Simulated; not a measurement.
# WNH (triplet): PBE, BLYP, r2SCAN, B97M-V, PBE0, B3LYP over vertical spin and charge gaps, def2-QZVPP, part 2 of 3

The steps go on from the part before.

## Step 14: r2SCAN, charge 0, quintet

The input, in.yaml:

```yaml
crystal:
  periodic: [false, false, false]
  atoms:
    - {symbol: W, position_ang: [0.000000, 0.000000, -1.464300]}
    - {symbol: N, position_ang: [0.000000, 0.000000, 0.228100]}
    - {symbol: H, position_ang: [0.000000, 0.000000, 1.236200]}
basis:
  gaussian: {orbitals: "def2-QZVPP.json"}
magnetization: {spin_polarized: true, initial_magnetization: 4}
hamiltonian: {xc: {name: r2SCAN}}
```

Run with:

```bash
> dft run in.yaml --threads 2 --pin off --events-out ev --progress --plain --max-ram 24576MiB --backend cuda --devices 0, --max-vram 18GiB
```

The log of the run, cut to the lines that bear on the results:

```text
Functional definition: r2SCAN
  name "r2SCAN"
  cite "Furness, Kaplan, Ning, Perdew & Sun, J. Phys. Chem. Lett. 11, 8208 (2020) doi:10.1021/acs.jpclett.0c02405"
  cite "Furness, Kaplan, Ning, Perdew & Sun, J. Phys. Chem. Lett. 11, 9248 (2020) doi:10.1021/acs.jpclett.0c03077"
  parent r2scan
[...]
656 factors; their error is unknown
[...]
mean field -3329.50943962 eV, -122.3572150835 hartree, gradient 6.8e-6 eV, S^2 6.040145; 6 other end points of the search recorded, 0 dependent functions left out
reference -3329.50945799 eV, -122.3572157587 hartree; 13, 9 occupied and 155, 159 virtual orbitals, 656 factors
Total energy: -3329.50945799 eV, -122.3572157587 hartree
```

It took 11 s on 1 × H100 (card shared with other runs) with 2 threads of AMD EPYC 7R13, shared host; peak host memory 0.83 GiB.

From the report: ⟨S²⟩ of the determinant 6.040 (pure quintet: 6.00).

From charge 0, triplet: +10.6 kcal/mol.

## Step 15: r2SCAN, charge 1, doublet

in.yaml, as its differences from that of step 14:

```diff
@@ -8,3 +8,4 @@
   gaussian: {orbitals: "def2-QZVPP.json"}
-magnetization: {spin_polarized: true, initial_magnetization: 4}
+total_charge: 1
+magnetization: {spin_polarized: true, initial_magnetization: 1}
 hamiltonian: {xc: {name: r2SCAN}}
```

The command is unchanged.

The log of the run, cut to the lines that bear on the results:

```text
Functional definition: r2SCAN
  name "r2SCAN"
  cite "Furness, Kaplan, Ning, Perdew & Sun, J. Phys. Chem. Lett. 11, 8208 (2020) doi:10.1021/acs.jpclett.0c02405"
  cite "Furness, Kaplan, Ning, Perdew & Sun, J. Phys. Chem. Lett. 11, 9248 (2020) doi:10.1021/acs.jpclett.0c03077"
  parent r2scan
[...]
656 factors; their error is unknown
[...]
mean field -3322.73881134 eV, -122.1083990833 hartree, gradient 7.3e-5 eV, S^2 1.733473; 1 other end points of the search recorded, 0 dependent functions left out
reference -3322.73882360 eV, -122.1083995339 hartree; 11, 10 occupied and 157, 158 virtual orbitals, 656 factors
Total energy: -3322.73882360 eV, -122.1083995339 hartree
```

Wall time 4.5 s (1 × H100 (card shared with other runs) with 2 threads of AMD EPYC 7R13, shared host); peak host memory 0.82 GiB.

From the report: ⟨S²⟩ of the determinant 1.733 (pure doublet: 0.75). The determinant is far from a pure spin state, so its energy mixes those of several spin states (harmless only where they are near-degenerate, as at dissociation).

From charge 0, triplet: +166.8 kcal/mol.

## Step 16: r2SCAN, charge 1, quartet

in.yaml, as its differences from that of step 15:

```diff
@@ -9,3 +9,3 @@
 total_charge: 1
-magnetization: {spin_polarized: true, initial_magnetization: 1}
+magnetization: {spin_polarized: true, initial_magnetization: 3}
 hamiltonian: {xc: {name: r2SCAN}}
```

Launched as before.

The log of the run, cut to the lines that bear on the results:

```text
Functional definition: r2SCAN
  name "r2SCAN"
  cite "Furness, Kaplan, Ning, Perdew & Sun, J. Phys. Chem. Lett. 11, 8208 (2020) doi:10.1021/acs.jpclett.0c02405"
  cite "Furness, Kaplan, Ning, Perdew & Sun, J. Phys. Chem. Lett. 11, 9248 (2020) doi:10.1021/acs.jpclett.0c03077"
  parent r2scan
[...]
656 factors; their error is unknown
[...]
mean field -3323.37235636 eV, -122.1316814334 hartree, gradient 5.3e-6 eV, S^2 3.839863; 0 other end points of the search recorded, 0 dependent functions left out
reference -3323.37236872 eV, -122.1316818876 hartree; 12, 9 occupied and 156, 159 virtual orbitals, 656 factors
Total energy: -3323.37236872 eV, -122.1316818876 hartree
```

Wall time 9 s (1 × H100 (card shared with other runs) with 2 threads of AMD EPYC 7R13, shared host); peak host memory 0.82 GiB.

From the report: ⟨S²⟩ of the determinant 3.840 (pure quartet: 3.75).

From charge 0, triplet: +152.2 kcal/mol.

## Step 17: B97M-V, charge 0, triplet

in.yaml, as its differences from that of step 16:

```diff
@@ -8,4 +8,3 @@
   gaussian: {orbitals: "def2-QZVPP.json"}
-total_charge: 1
-magnetization: {spin_polarized: true, initial_magnetization: 3}
-hamiltonian: {xc: {name: r2SCAN}}
+magnetization: {spin_polarized: true, initial_magnetization: 2}
+hamiltonian: {xc: {name: B97M-V}}
```

Launched as before.

The log of the run, cut to the lines that bear on the results:

```text
Functional definition: B97M-V
  name "B97M-V"
  cite "Mardirossian & Head-Gordon, J. Chem. Phys. 142, 074111 (2015) doi:10.1063/1.4907719"
  cite "Becke, J. Chem. Phys. 107, 8554 (1997) doi:10.1063/1.475007"
  cite "Vydrov & Van Voorhis, J. Chem. Phys. 133, 244103 (2010) doi:10.1063/1.3521275"
  # Of w^i u^j: cxij and so on, Table III.
[...]
  gx(w, u) = cx00 + cx01*u + cx02*u^2 + (cx10 + cx11*u)*w
[...]
  gos(w, u) = cos00 + cos01*u + cos03*u^3 + cos10*w + cos32*w^3*u^2
[...]
      + integral(e_c_pw_mod_opposite_spin*gos(b97_w_opposite, b97_u_opposite)) + vv10(b, c)
656 factors; their error is unknown
[...]
mean field -3329.37084949 eV, -122.3521219901 hartree, gradient 2.9e-5 eV, S^2 2.125844; 5 other end points of the search recorded, 0 dependent functions left out
reference -3329.37090596 eV, -122.3521240655 hartree; 12, 10 occupied and 156, 158 virtual orbitals, 656 factors
Total energy: -3329.37090596 eV, -122.3521240655 hartree
```

Run time: 12 s. Hardware: 1 × H100 (card shared with other runs) with 2 threads of AMD EPYC 7R13, shared host; peak host memory 0.92 GiB.

From the report: ⟨S²⟩ of the determinant 2.126 (pure triplet: 2.00).

## Step 18: B97M-V, charge 0, singlet

in.yaml, as its differences from that of step 17:

```diff
@@ -8,3 +8,3 @@
   gaussian: {orbitals: "def2-QZVPP.json"}
-magnetization: {spin_polarized: true, initial_magnetization: 2}
+magnetization: {spin_polarized: true, initial_magnetization: 0}
 hamiltonian: {xc: {name: B97M-V}}
```

The command is unchanged.

The log of the run, cut to the lines that bear on the results:

```text
Functional definition: B97M-V
  name "B97M-V"
  cite "Mardirossian & Head-Gordon, J. Chem. Phys. 142, 074111 (2015) doi:10.1063/1.4907719"
  cite "Becke, J. Chem. Phys. 107, 8554 (1997) doi:10.1063/1.475007"
  cite "Vydrov & Van Voorhis, J. Chem. Phys. 133, 244103 (2010) doi:10.1063/1.3521275"
  # Of w^i u^j: cxij and so on, Table III.
[...]
  gx(w, u) = cx00 + cx01*u + cx02*u^2 + (cx10 + cx11*u)*w
[...]
  gos(w, u) = cos00 + cos01*u + cos03*u^3 + cos10*w + cos32*w^3*u^2
[...]
      + integral(e_c_pw_mod_opposite_spin*gos(b97_w_opposite, b97_u_opposite)) + vv10(b, c)
656 factors; their error is unknown
[...]
mean field -3329.20899507 eV, -122.3461739501 hartree, gradient 1.3e-5 eV, S^2 1.002892; 8 other end points of the search recorded, 0 dependent functions left out
reference -3329.20904912 eV, -122.3461759364 hartree; 11, 11 occupied and 157, 157 virtual orbitals, 656 factors
Total energy: -3329.20904912 eV, -122.3461759364 hartree
```

It took 15 s on 1 × H100 (card shared with other runs) with 2 threads of AMD EPYC 7R13, shared host; peak host memory 0.94 GiB.

From the report: ⟨S²⟩ of the determinant 1.003 (pure singlet: 0.00). The determinant is far from a pure spin state, so its energy mixes those of several spin states (harmless only where they are near-degenerate, as at dissociation).

From charge 0, triplet: +3.7 kcal/mol.

## Step 19: B97M-V, charge 0, quintet

in.yaml, as its differences from that of step 18:

```diff
@@ -8,3 +8,3 @@
   gaussian: {orbitals: "def2-QZVPP.json"}
-magnetization: {spin_polarized: true, initial_magnetization: 0}
+magnetization: {spin_polarized: true, initial_magnetization: 4}
 hamiltonian: {xc: {name: B97M-V}}
```

The command is unchanged.

The log of the run, cut to the lines that bear on the results:

```text
Functional definition: B97M-V
  name "B97M-V"
  cite "Mardirossian & Head-Gordon, J. Chem. Phys. 142, 074111 (2015) doi:10.1063/1.4907719"
  cite "Becke, J. Chem. Phys. 107, 8554 (1997) doi:10.1063/1.475007"
  cite "Vydrov & Van Voorhis, J. Chem. Phys. 133, 244103 (2010) doi:10.1063/1.3521275"
  # Of w^i u^j: cxij and so on, Table III.
[...]
  gx(w, u) = cx00 + cx01*u + cx02*u^2 + (cx10 + cx11*u)*w
[...]
  gos(w, u) = cos00 + cos01*u + cos03*u^3 + cos10*w + cos32*w^3*u^2
[...]
      + integral(e_c_pw_mod_opposite_spin*gos(b97_w_opposite, b97_u_opposite)) + vv10(b, c)
656 factors; their error is unknown
[...]
mean field -3328.62275122 eV, -122.3246298859 hartree, gradient 3.1e-6 eV, S^2 6.044328; 10 other end points of the search recorded, 0 dependent functions left out
reference -3328.62281002 eV, -122.3246320465 hartree; 13, 9 occupied and 155, 159 virtual orbitals, 656 factors
Total energy: -3328.62281002 eV, -122.3246320465 hartree
```

It took 9 s on 1 × H100 (card shared with other runs) with 2 threads of AMD EPYC 7R13, shared host; peak host memory 0.92 GiB.

From the report: ⟨S²⟩ of the determinant 6.044 (pure quintet: 6.00).

From charge 0, triplet: +17.3 kcal/mol.

## Step 20: B97M-V, charge 1, doublet

in.yaml, as its differences from that of step 19:

```diff
@@ -8,3 +8,4 @@
   gaussian: {orbitals: "def2-QZVPP.json"}
-magnetization: {spin_polarized: true, initial_magnetization: 4}
+total_charge: 1
+magnetization: {spin_polarized: true, initial_magnetization: 1}
 hamiltonian: {xc: {name: B97M-V}}
```

Same command.

The log of the run, cut to the lines that bear on the results:

```text
Functional definition: B97M-V
  name "B97M-V"
  cite "Mardirossian & Head-Gordon, J. Chem. Phys. 142, 074111 (2015) doi:10.1063/1.4907719"
  cite "Becke, J. Chem. Phys. 107, 8554 (1997) doi:10.1063/1.475007"
  cite "Vydrov & Van Voorhis, J. Chem. Phys. 133, 244103 (2010) doi:10.1063/1.3521275"
  # Of w^i u^j: cxij and so on, Table III.
[...]
  gx(w, u) = cx00 + cx01*u + cx02*u^2 + (cx10 + cx11*u)*w
[...]
  gos(w, u) = cos00 + cos01*u + cos03*u^3 + cos10*w + cos32*w^3*u^2
[...]
      + integral(e_c_pw_mod_opposite_spin*gos(b97_w_opposite, b97_u_opposite)) + vv10(b, c)
656 factors; their error is unknown
[...]
mean field -3321.86822730 eV, -122.0764057102 hartree, gradient 3.0e-5 eV, S^2 1.699441; 3 other end points of the search recorded, 0 dependent functions left out
reference -3321.86827894 eV, -122.0764076080 hartree; 11, 10 occupied and 157, 158 virtual orbitals, 656 factors
Total energy: -3321.86827894 eV, -122.0764076080 hartree
```

It took 10 s on 1 × H100 (card shared with other runs) with 2 threads of AMD EPYC 7R13, shared host; peak host memory 0.9 GiB.

From the report: ⟨S²⟩ of the determinant 1.699 (pure doublet: 0.75). The determinant is far from a pure spin state, so its energy mixes those of several spin states (harmless only where they are near-degenerate, as at dissociation).

From charge 0, triplet: +173.0 kcal/mol.

## Step 21: B97M-V, charge 1, quartet

in.yaml, as its differences from that of step 20:

```diff
@@ -9,3 +9,3 @@
 total_charge: 1
-magnetization: {spin_polarized: true, initial_magnetization: 1}
+magnetization: {spin_polarized: true, initial_magnetization: 3}
 hamiltonian: {xc: {name: B97M-V}}
```

Launched as before.

The log of the run, cut to the lines that bear on the results:

```text
Functional definition: B97M-V
  name "B97M-V"
  cite "Mardirossian & Head-Gordon, J. Chem. Phys. 142, 074111 (2015) doi:10.1063/1.4907719"
  cite "Becke, J. Chem. Phys. 107, 8554 (1997) doi:10.1063/1.475007"
  cite "Vydrov & Van Voorhis, J. Chem. Phys. 133, 244103 (2010) doi:10.1063/1.3521275"
  # Of w^i u^j: cxij and so on, Table III.
[...]
  gx(w, u) = cx00 + cx01*u + cx02*u^2 + (cx10 + cx11*u)*w
[...]
  gos(w, u) = cos00 + cos01*u + cos03*u^3 + cos10*w + cos32*w^3*u^2
[...]
      + integral(e_c_pw_mod_opposite_spin*gos(b97_w_opposite, b97_u_opposite)) + vv10(b, c)
656 factors; their error is unknown
[...]
mean field -3322.61433699 eV, -122.1038247357 hartree, gradient 5.9e-5 eV, S^2 3.837409; 2 other end points of the search recorded, 0 dependent functions left out
reference -3322.61439414 eV, -122.1038268356 hartree; 12, 9 occupied and 156, 159 virtual orbitals, 656 factors
Total energy: -3322.61439414 eV, -122.1038268356 hartree
```

Run time: 16 s. Hardware: 1 × H100 (card shared with other runs) with 2 threads of AMD EPYC 7R13, shared host; peak host memory 0.91 GiB.

From the report: ⟨S²⟩ of the determinant 3.837 (pure quartet: 3.75).

From charge 0, triplet: +155.8 kcal/mol.

## Step 22: PBE0, charge 0, triplet

in.yaml, as its differences from that of step 21:

```diff
@@ -8,4 +8,4 @@
   gaussian: {orbitals: "def2-QZVPP.json"}
-total_charge: 1
-magnetization: {spin_polarized: true, initial_magnetization: 3}
-hamiltonian: {xc: {name: B97M-V}}
+magnetization: {spin_polarized: true, initial_magnetization: 2}
+hamiltonian: {xc: {name: PBE0}}
+output: {orbitals: {seedname: orbitals}}
```

Launched as before.

The log of the run, cut to the lines that bear on the results:

```text
Functional definition: PBE0
  name "PBE0"
  cite "Adamo & Barone, J. Chem. Phys. 110, 6158 (1999) doi:10.1063/1.478522"
  cite "Perdew, Burke & Ernzerhof, Phys. Rev. Lett. 77, 3865 (1996) doi:10.1103/PhysRevLett.77.3865"
  parent pbe
[...]
711 factors; their error is unknown
[...]
mean field -3327.84699792 eV, -122.2961214779 hartree, gradient 1.8e-5 eV, S^2 2.129496; 5 other end points of the search recorded, 0 dependent functions left out
reference -3327.84702643 eV, -122.2961225256 hartree; 12, 10 occupied and 156, 158 virtual orbitals, 711 factors
Total energy: -3327.84702643 eV, -122.2961225256 hartree
```

Wall time 3.8 s (1 × H100 (card shared with other runs) with 2 threads of AMD EPYC 7R13, shared host); peak host memory 0.8 GiB.

From the report: ⟨S²⟩ of the determinant 2.129 (pure triplet: 2.00).

## Step 23: PBE0, charge 0, singlet

in.yaml, as its differences from that of step 22:

```diff
@@ -8,3 +8,3 @@
   gaussian: {orbitals: "def2-QZVPP.json"}
-magnetization: {spin_polarized: true, initial_magnetization: 2}
+magnetization: {spin_polarized: true, initial_magnetization: 0}
 hamiltonian: {xc: {name: PBE0}}
```

Same command.

The log of the run, cut to the lines that bear on the results:

```text
Functional definition: PBE0
  name "PBE0"
  cite "Adamo & Barone, J. Chem. Phys. 110, 6158 (1999) doi:10.1063/1.478522"
  cite "Perdew, Burke & Ernzerhof, Phys. Rev. Lett. 77, 3865 (1996) doi:10.1103/PhysRevLett.77.3865"
  parent pbe
[...]
711 factors; their error is unknown
[...]
mean field -3327.55159566 eV, -122.2852656449 hartree, gradient 1.8e-5 eV, S^2 1.002570; 9 other end points of the search recorded, 0 dependent functions left out
reference -3327.55162279 eV, -122.2852666422 hartree; 11, 11 occupied and 157, 157 virtual orbitals, 711 factors
Total energy: -3327.55162279 eV, -122.2852666422 hartree
```

Run time: 9.5 s. Hardware: 1 × H100 (card shared with other runs) with 2 threads of AMD EPYC 7R13, shared host; peak host memory 0.83 GiB.

From the report: ⟨S²⟩ of the determinant 1.003 (pure singlet: 0.00). The determinant is far from a pure spin state, so its energy mixes those of several spin states (harmless only where they are near-degenerate, as at dissociation).

From charge 0, triplet: +6.8 kcal/mol.

## Step 24: PBE0, charge 0, quintet

in.yaml, as its differences from that of step 23:

```diff
@@ -8,3 +8,3 @@
   gaussian: {orbitals: "def2-QZVPP.json"}
-magnetization: {spin_polarized: true, initial_magnetization: 0}
+magnetization: {spin_polarized: true, initial_magnetization: 4}
 hamiltonian: {xc: {name: PBE0}}
```

Launched as before.

The log of the run, cut to the lines that bear on the results:

```text
Functional definition: PBE0
  name "PBE0"
  cite "Adamo & Barone, J. Chem. Phys. 110, 6158 (1999) doi:10.1063/1.478522"
  cite "Perdew, Burke & Ernzerhof, Phys. Rev. Lett. 77, 3865 (1996) doi:10.1103/PhysRevLett.77.3865"
  parent pbe
[...]
711 factors; their error is unknown
[...]
mean field -3327.19582456 eV, -122.2721912983 hartree, gradient 1.3e-5 eV, S^2 6.035403; 1 other end points of the search recorded, 0 dependent functions left out
reference -3327.19585559 eV, -122.2721924385 hartree; 13, 9 occupied and 155, 159 virtual orbitals, 711 factors
Total energy: -3327.19585559 eV, -122.2721924385 hartree
```

Run time: 6 s. Hardware: 1 × H100 (card shared with other runs) with 2 threads of AMD EPYC 7R13, shared host; peak host memory 0.81 GiB.

From the report: ⟨S²⟩ of the determinant 6.035 (pure quintet: 6.00).

From charge 0, triplet: +15.0 kcal/mol.

## Step 25: PBE0, charge 1, doublet

in.yaml, as its differences from that of step 24:

```diff
@@ -8,3 +8,4 @@
   gaussian: {orbitals: "def2-QZVPP.json"}
-magnetization: {spin_polarized: true, initial_magnetization: 4}
+total_charge: 1
+magnetization: {spin_polarized: true, initial_magnetization: 1}
 hamiltonian: {xc: {name: PBE0}}
```

Launched as before.

The log of the run, cut to the lines that bear on the results:

```text
Functional definition: PBE0
  name "PBE0"
  cite "Adamo & Barone, J. Chem. Phys. 110, 6158 (1999) doi:10.1063/1.478522"
  cite "Perdew, Burke & Ernzerhof, Phys. Rev. Lett. 77, 3865 (1996) doi:10.1103/PhysRevLett.77.3865"
  parent pbe
[...]
711 factors; their error is unknown
[...]
mean field -3320.35754775 eV, -122.0208892608 hartree, gradient 9.3e-6 eV, S^2 1.729057; 8 other end points of the search recorded, 0 dependent functions left out
reference -3320.35757292 eV, -122.0208901857 hartree; 11, 10 occupied and 157, 158 virtual orbitals, 711 factors
Total energy: -3320.35757292 eV, -122.0208901857 hartree
```

Wall time 9 s (1 × H100 (card shared with other runs) with 2 threads of AMD EPYC 7R13, shared host); peak host memory 0.84 GiB.

From the report: ⟨S²⟩ of the determinant 1.729 (pure doublet: 0.75). The determinant is far from a pure spin state, so its energy mixes those of several spin states (harmless only where they are near-degenerate, as at dissociation).

From charge 0, triplet: +172.7 kcal/mol.

(Part 2 of 3 ends here.)
